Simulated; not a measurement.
# Si on Mo (100)

Aim: for Mo, prepare the clean (100) slab, then find where and how strongly Si adsorbs.

Program: an electronic-structure code. Level of theory: DFT PBE+D3(BJ), scalar-relativistic, plane waves, PAW. These are calculated values, not measurements.

## (1) The starting structure

Symmetry: Im-3m, No. 229, cubic system. The conventional cell has a = 3.130 Å, b = 3.130 Å, c = 3.130 Å, α = 90.00°, β = 90.00°, γ = 90.00°. Around Mo (site symmetry m-3m) lie 8 Mo at 2.71 Å.

Structure file:

```
Mo
1.0
    -1.56510    1.56510    1.56510
     1.56510   -1.56510    1.56510
     1.56510    1.56510   -1.56510
Mo
1
Cartesian
  0.0000 0.0000 0.0000
```

This cell was relaxed beforehand with the same method: volume 15.34 Å³/atom, gap on the mesh none (metal).

## (2) Cutting the slab

Planes are indexed in the bulk's conventional cell (Im-3m (No. 229)), a = 3.130 Å, b = 3.130 Å, c = 3.130 Å, α = 90.00°, β = 90.00°, γ = 90.00°.

A (100) slab, 6.3 Å thick as cut, with 17 Å of vacuum; its outer planes are Mo (top) and Mo (bottom).

The slab as cut. Layers, bottom to top:

| plane | atoms per cell | height over the lowest (Å) |
| --- | --- | --- |
| 1 | Mo | 0.00 |
| 2 | Mo | 1.57 |
| 3 | Mo | 3.13 |
| 4 | Mo | 4.70 |
| 5 | Mo | 6.26 |

## (3) Relaxing the clean slab

The input, input.yaml:

```yaml
crystal:
  lattice:
    - [3.1301988776, 0.0, 0.0]
    - [0.0, 3.1301988776, 0.0]
    - [0.0, 0.0, 23.2603977552]
  atoms:
    - { symbol: Mo, position: [0.5, 0.5, 0.3654279729] }
    - { symbol: Mo, position: [0.0, 0.0, 0.4327139864] }
    - { symbol: Mo, position: [0.5, 0.5, 0.5] }
    - { symbol: Mo, position: [0.0, 0.0, 0.5672860136] }
    - { symbol: Mo, position: [0.5, 0.5, 0.6345720271] }
basis:
  ecutwfc: 420
kpoints:
  mp_grid: { grid: [9, 9, 1] }
hamiltonian:
  xc: pbe
  dispersion: d3bj
scf:
  occupations: { method: gaussian, width: 0.1 }
output:
  forces: true
  eigenvalues: true
  write_density: true
  write_potential: true
  elf: true
  volumetric_format: npy
relax:
  adjacent_minimum: "off"
  f_tol: 0.03
  max_steps: 70
  constraints: [{ sites: [0, 1] }]
efield:
  axis: 3
  dipole_correction: true
```

Started as:

```sh
> dft run input.yaml --threads 1 --pin off --max-ram 2560MiB --backend cpu --events-out ev --progress --plain --runs-dir out
```

What it wrote:

```text
Warning: RAYON_NUM_THREADS=1 ignored (pool sized by the plan → 1); use --threads N
Engine: dft, aarch64-unknown-linux-gnu
Pseudopotentials: kind: paw
Pseudopotential: Mo, paw, valence charge 14, recommended cutoff 420 eV (normal), Mo.paw
Functional definition: PBE
  parameter kappa = 0.804
  parameter beta = 0.06672455060314922
  exchange = pbe_x(kappa = kappa, mu = beta*pi^2/3)
  correlation = pbe_c(beta = beta)
Crystal: 5 atoms, lattice volume = 227.909 Å³
Basis set: ecut = 420 eV, 4493 PW (Γ), exchange–correlation on 48×48×320 points (8 copies of the dense FFT grid, shifted against one another)
Bands: 42, of which v1, the nominal top of the filled ones, is band 35 counted from 1 (34 counted from 0)
Symmetry: 8 space group operations
k-points: 15 of 81
Non-local potential: Mo, projectors of the file, l = 0: 3, l = 1: 2, l = 2: 2, l = 3: 1
PAW form: soft (Blöchl's): semilocal exchange-correlation on the pseudo side does not see the compensation charge
PAW one-centre angular grid: Mo, 590 points (default); XC on 64 Gauss nodes
Initial density: superposition of atomic densities (neutral atoms: chi_scale 0, normalization atom), corrected by the library's trained network
Initial wavefunctions: pseudopotential atomic-orbital guess
Functional: x = pbe(κ = 0.804, μ = 0.2195149727645171), c = pbe(β = 0.06672455060314922)
SCF iter   1: F=—  HF=-24778.428652 eV  |F-HF|=—  |Δ(HF+E_count)|=         —  Δρ=8.26e-3  dr2=5.95e-1  ethr=1.77e-3  p=0.000 e·Å  D=8.92e-14 V/Å  ΔV_dip=-0.00 eV  dr2_dipole=4.11e-9  V_vac-E_F(+/−)=4.02/4.02 eV  ⟨swp⟩=8.3  Hψ=2940  notcnv=0
efield: sawtooth ramp at fractional position 0.9500 (placed from the atoms, in the widest stretch of the axis that holds none; the zero of the levels goes with the place), width 0.1000; the density the first Hamiltonian is built on has a dipole p = 0.000 e·Å; the dipole correction subtracts the counter field D = 8.92e-14 V/Å, which shifts the + side's vacuum level by -0.00 eV against the − side's; the planar-averaged density in the ramp window peaks in size at 1.2e-5 e/Å³
preconditioner: auto → LDOS  [metal: Δε(μ)=0.011 eV  Ē_g=3.568 eV  σ=0.100 eV  W_gap=0.06  n_scr=44 (ndim 8)  ℏωp=13.5 eV  f_vac=0.570  D(μ)=8.27/eV (n_scr^D=62)  β→1.0]
SCF iter   2: F=—  HF=-24778.393198 eV  |F-HF|=—  |Δ(HF+E_count)|=   3.55e-2  Δρ=3.56e-3  dr2=4.49e-2  ethr=8.51e-4  p=0.000 e·Å  D=6.57e-6 V/Å  ΔV_dip=-0.00 eV  dr2_dipole=1.94e-8  V_vac-E_F(+/−)=3.99/3.99 eV  ⟨swp⟩=2.0  Hψ=823  notcnv=0  defer=17
SCF iter   3: F=—  HF=-24778.391926 eV  |F-HF|=—  |Δ(HF+E_count)|=   1.27e-3  Δρ=1.67e-3  dr2=1.22e-2  ethr=6.41e-5  p=0.000 e·Å  D=7.01e-6 V/Å  ΔV_dip=-0.00 eV  dr2_dipole=4.52e-9  V_vac-E_F(+/−)=3.99/3.99 eV  ⟨swp⟩=2.1  Hψ=855  notcnv=0  defer=17
SCF iter   4: F=—  HF=-24778.391017 eV  |F-HF|=—  |Δ(HF+E_count)|=   9.09e-4  Δρ=3.87e-4  dr2=1.26e-3  ethr=1.74e-5  p=0.000 e·Å  D=4.82e-6 V/Å  ΔV_dip=-0.00 eV  dr2_dipole=1.58e-10  V_vac-E_F(+/−)=4.00/4.00 eV  ⟨swp⟩=2.1  Hψ=818  notcnv=0  defer=11
SCF iter   5: F=—  HF=-24778.390954 eV  |F-HF|=—  |Δ(HF+E_count)|=   6.33e-5  Δρ=9.01e-5  dr2=5.61e-5  ethr=1.80e-6  p=0.000 e·Å  D=3.70e-6 V/Å  ΔV_dip=-0.00 eV  dr2_dipole=6.91e-13  V_vac-E_F(+/−)=4.01/4.01 eV  ⟨swp⟩=2.1  Hψ=824  notcnv=0  defer=10
SCF iter   6: F=-24778.390963 eV  HF=-24778.390964 eV  |F-HF|=7.19e-7  |Δ(HF+E_count)|=   9.50e-6  Δρ=3.00e-5  dr2=8.32e-6  ethr=3.21e-8  p=0.000 e·Å  D=2.23e-6 V/Å  ΔV_dip=-0.00 eV  dr2_dipole=3.19e-12  V_vac-E_F(+/−)=4.01/4.01 eV  ⟨swp⟩=20.6  Hψ=6794  notcnv=0
SCF 1 converged in 6 iterations: F = -24778.390963 eV  dr2 = 8.32e-6
  Residual-converged pass: ⟨swp⟩=1.0  Hψ=690  notcnv=0  max |occ|·‖R‖ = 7.0e-9 eV (tolerance 1.0e-8 eV)  dr2=8.32e-6  dr2_onsite=3.51e-8  max |Δocc| = 2.6e-10
relax step   1: F+E_penalty+E_count = -24778.39096278 eV  Δ(F+E_penalty+E_count) = +0.000e0 eV  max|allowed force component| = 1.140e0 eV/Å  Δτ_max = 0.0000 Å  (6 SCF iters, dr2 threshold 2.25e-5 eV, accepted)
[... 12 lines left out ...]
relax step   2: F+E_penalty+E_count = -24778.40576715 eV  Δ(F+E_penalty+E_count) = -1.480e-2 eV  max|allowed force component| = 1.422e0 eV/Å  Δτ_max = 0.1948 Å  (6 SCF iters, dr2 threshold 8.13e-5 eV, accepted)
[... 10 lines left out ...]
relax step   3: F+E_penalty+E_count = -24778.49704928 eV  Δ(F+E_penalty+E_count) = -9.128e-2 eV  max|allowed force component| = 9.256e-2 eV/Å  Δτ_max = 0.0586 Å  (6 SCF iters, dr2 threshold 1.00e-4 eV, accepted)
[... 11 lines left out ...]
relax step   4: F+E_penalty+E_count = -24778.49750669 eV  Δ(F+E_penalty+E_count) = -4.574e-4 eV  max|allowed force component| = 3.479e-2 eV/Å  Δτ_max = 0.0209 Å  (8 SCF iters, accepted)
[... 10 lines left out ...]
relax step   5: F+E_penalty+E_count = -24778.49778879 eV  Δ(F+E_penalty+E_count) = -2.821e-4 eV  max|allowed force component| = 4.537e-3 eV/Å  Δτ_max = 0.0096 Å  (7 SCF iters, accepted)
WARN: The output density's exchange-correlation potential varies sharply where the density is thin. Do not read a vacuum level from v_tot or v_xc, or from such a field of the output density. On a cell that repeats whose density bears no net charge and no dipole along the vacuum's axis use v_es (v_loc + v_h of the components); under efield.dipole_correction with no amplitude use v_es + v_field, which holds any external_charges[].barrier, or the levels of the report's work_function block, which leave it out; under a non-zero efield.amplitude the vacuum is tilted and has no level; on a cell that repeats and bears such a dipole with no correction it is tilted too, and efield.dipole_correction with no amplitude gives each side of its ramp a level where efield: is served; in a cell that repeats whose density bears a net charge (total_charge, or a fill off its count) it is curved and has none; of a slab under crystal.periodic whose density bears no net charge use v_es, which has a level on each side, short of where the two are joined; of another it falls or rises all the way out and has none; of a slab beside external_charges read slab_vacuum_level instead, which it has where they leave it neutral. The grid or the basis barely resolves most such structure, and the values can differ between equally converged runs; as a rule a tighter scf.convergence.dr2_threshold does not remove it. Where the density itself ripples (under the LDA too) a higher basis.ecutwfc lessens it. The files hold the spikes' plane waves up to the density's cutoff. Files: v_tot_of_output_density and the like, and their columns of v_z.tsv (output.write_potential); v_xc_of_output_density and the like, and their columns of v_comp_z.tsv (output.write_potential_components). Measured: with its Gaussian average of σ = 0.25 Å subtracted twice, the exchange-correlation potential is over 0.1 eV at 410 of the grid points where the equally averaged density (valence and model cores) is under 1e-3 e/Å³, and 0.404 eV at the most among them, at an averaged density of 2.8e-8 e/Å³. The input density's (outcome.potential() and, of a run that writes arrays, v_tot and v_xc) is over 0.1 eV, so measured, at 17 points of its own thin density, 0.135 eV at the most. See output.write_potential in the manual, Limitations
SCF converged after 7 iterations
Free energy (F): -24778.497789 eV
Harris-Foulkes:  -24778.497789 eV  (|F-HF|=3.49e-9)
Internal energy: -24778.460826 eV  (E = F + TS)
E sigma→0 (E₀):  -24778.479308 eV
Entropy (-TS):   -0.036963 eV (-7.393 meV/atom)
Fermi energy:    4.683249 eV
Dipole field:    D = 0.005148 V/Å  (p = 0.006484 e·Å, saw-weighted, corrected)
Work function:   Φ+ = 3.9273 eV   Φ− = 4.0470 eV
Levels:          The Fermi level and band energies are counted from a zero that moves with the ramp; work functions are not
--- Per-component energies (eV) ---
  E_band       = -1406.348801
  E_kinetic    = 2201.233103
  E_local      = -82670.468390  (includes V_loc(G=0)·N_el)
  E_nonlocal   = 718.636704
  E_hartree    = 40102.405474
  E_xc         = -913.057517
  E_vxc        = -1139.036204  (∫ρ·V_xc dr)
  E_paw        = -16007.587115  (= ΣΔE_a)
  E_vpaw       = -721.551866  (= ΣTr[D̂ρ^β])
  E_aug_tail   = 0.000220  (compensation charges beyond the density's cutoff)
  E_efield     = 0.000017  (sawtooth field / dipole correction)
  E_vefield    = 0.008210  (∫n·V_field dr)
  E_ewald      = 31792.910938
  E_disp       = -2.534261  (pairwise vdW)
  E_smearing   = -0.036963  (= −TS)
  E_closure    = -0.000000  (closes the sum)
  Σ components = -24778.497789   (vs F -24778.497789, Δ=0.00e0)
--- Forces (eV/Å), atoms counted from 1 ---
  atom   1  Mo     0.00000000     0.00000000     0.87307606
  atom   2  Mo    -0.00000000     0.00000000    -0.87522545
  atom   3  Mo    -0.00000000     0.00000000     0.00453660
  atom   4  Mo    -0.00000000     0.00000000    -0.00370182
  atom   5  Mo     0.00000000     0.00000000     0.00121359
  max |Σ_I F_I| component: 1.01e-4 eV/Å
--- Band table (eV; the first three rows and the last of 15) ---
  k-point 0: bands = ["-56.5393", "-56.3184", "-56.2280", "-56.0400", "-55.9116", "-30.8026", "-30.7222", "-30.7222", "-30.5898", "-30.4481", "-30.4481", "-30.4474", "-30.1674", "-30.1674", "-30.0604", "-29.8291", "-29.8207", "-29.8207", "-29.6613", "-29.6613", "-1.8895", "-0.5258", "-0.2935", "-0.2461", "0.5098", "1.0534", "1.1546", "2.3113", "3.3838", "3.3838", "3.5752", "3.8468", "3.8468", "4.4115", "4.4515", "4.6044", "4.6068", "4.6068", "4.6156", "5.9245", "5.9456", "6.0664"]
[... 3 lines left out ...]
--- Relaxed structure (5 steps of the walk, 5 accepted, 0 SCFs on fresh bases) ---
  F+E_penalty+E_count = -24778.49778879 eV   max|allowed force component| = 4.537e-3 eV/Å
  atoms:
    - { symbol: Mo, position: [0.49999999999999994, 0.49999999999999994, 0.3654279729] }
    - { symbol: Mo, position: [0.0, 0.0, 0.4327139864] }
    - { symbol: Mo, position: [0.49999999999999994, 0.49999999999999994, 0.4988852735876082] }
    - { symbol: Mo, position: [2.2149863541929372e-33, 0.0, 0.5688925221443368] }
    - { symbol: Mo, position: [0.49999999999999994, 0.49999999999999994, 0.629202830898836] }
```

Run time: 82 s. Hardware: 1 thread of Arm Neoverse V2, shared host; peak memory 0.44 GiB.

Step by step:

| step | E - E(step 1) (eV/cell) | largest force component (eV/Å) |
| --- | --- | --- |
| 1 | 0.0000 | 1.1404 |
| 2 | -0.0148 | 1.4225 |
| 3 | -0.1061 | 0.0926 |
| 4 | -0.1065 | 0.0348 |
| 5 | -0.1068 | 0.0045 |

Step 1 is the start.

The cell repeats along c, and a dipole correction in the vacuum removes the field between the copies.

Atoms 1, 2 (counted from 1; the input counts from 0) are held at their places.

Read from this run: work function 3.93 eV (top face), 4.05 eV (bottom face); dipole along +c 0.006 e·Å per cell.

Plane-averaged electrostatic potential energy of an electron across the slab, counted from the Fermi level:

z (Å), V (eV) and a bar:
```
     2.62       4.05 ##############################
     2.91       4.05 ##############################
     3.20       4.05 ##############################
     3.78       4.05 ##############################
     4.07       4.04 ##############################
     4.36       4.04 ##############################
     4.65       4.04 ##############################
     5.23       4.01 ##############################
     5.52       3.99 ##############################
     5.82       3.93 ##############################
     6.11       3.83 ##############################
     6.69       3.31 #############################
     6.98       2.67 ############################
     7.27       1.49 ##########################
     7.56      -0.95 #######################
     8.14     -12.27 ######
     8.43     -15.90 #
     8.72     -15.03 ##
     9.01     -11.06 ########
     9.59     -11.74 #######
     9.89     -15.69 #
    10.18     -16.37 
    10.47     -13.27 #####
    11.05     -11.22 ########
    11.34     -15.08 ##
    11.63     -16.63 
    11.92     -14.14 ####
    12.50      -8.50 ############
    12.79     -12.23 ######
    13.08     -16.06 #
    13.37     -16.41 
    13.96     -12.11 #######
    14.25     -14.08 ####
    14.54     -16.35 
    14.83     -14.92 ##
    15.41      -3.53 ###################
    15.70       0.35 #########################
    15.99       2.05 ###########################
    16.28       2.93 ############################
    16.86       3.64 #############################
    17.15       3.77 ##############################
    17.45       3.85 ##############################
    17.74       3.88 ##############################
    18.32       3.91 ##############################
    18.61       3.92 ##############################
    18.90       3.92 ##############################
    19.19       3.93 ##############################
    19.77       3.93 ##############################
    20.06       3.93 ##############################
    20.35       3.93 ##############################
```

Density in a lattice plane of the grid's cell (edges 3.13 and 23.26 Å, at 0.500 of the third edge), which holds Mo.

Ten even steps from ' ' (0.00 e/Å³) to '@' (6.42 e/Å³):
```
            
            
            
            
            
            
    ==%%==  
    ::==::  
            
    ##@@##  
            
    ..::..  
    ++@@++  
            
            
            
            
            
            
            
```
Columns run along the first of these edges and rows up along the second, over one cell in 6 and 20 even steps from the bottom left corner. Atoms in the plane (fractional): Mo at (0.50, 0.37), Mo at (0.50, 0.50), Mo at (0.50, 0.63).

ELF in the same plane.

Ten even steps from ' ' (0.00) to '@' (0.73):
```
            
            
            
            
            
--..      ..
==::@@@@@@::
**==++%%++==
++++--::--++
++::@@==@@::
++++--::--++
++====**====
==--@@%%@@--
--::      ::
..          
            
            
            
            
            
```
Columns run along the first of these edges and rows up along the second, over one cell in 6 and 20 even steps from the bottom left corner. Atoms in the plane (fractional): Mo at (0.50, 0.37), Mo at (0.50, 0.50), Mo at (0.50, 0.63).

Both are smooth fields of the valence electrons: close to the nuclei they are not physical.

Outside the cores ELF peaks at 0.48 between the atoms, 1.7 Å from Mo.

[end of part 1 of 4]
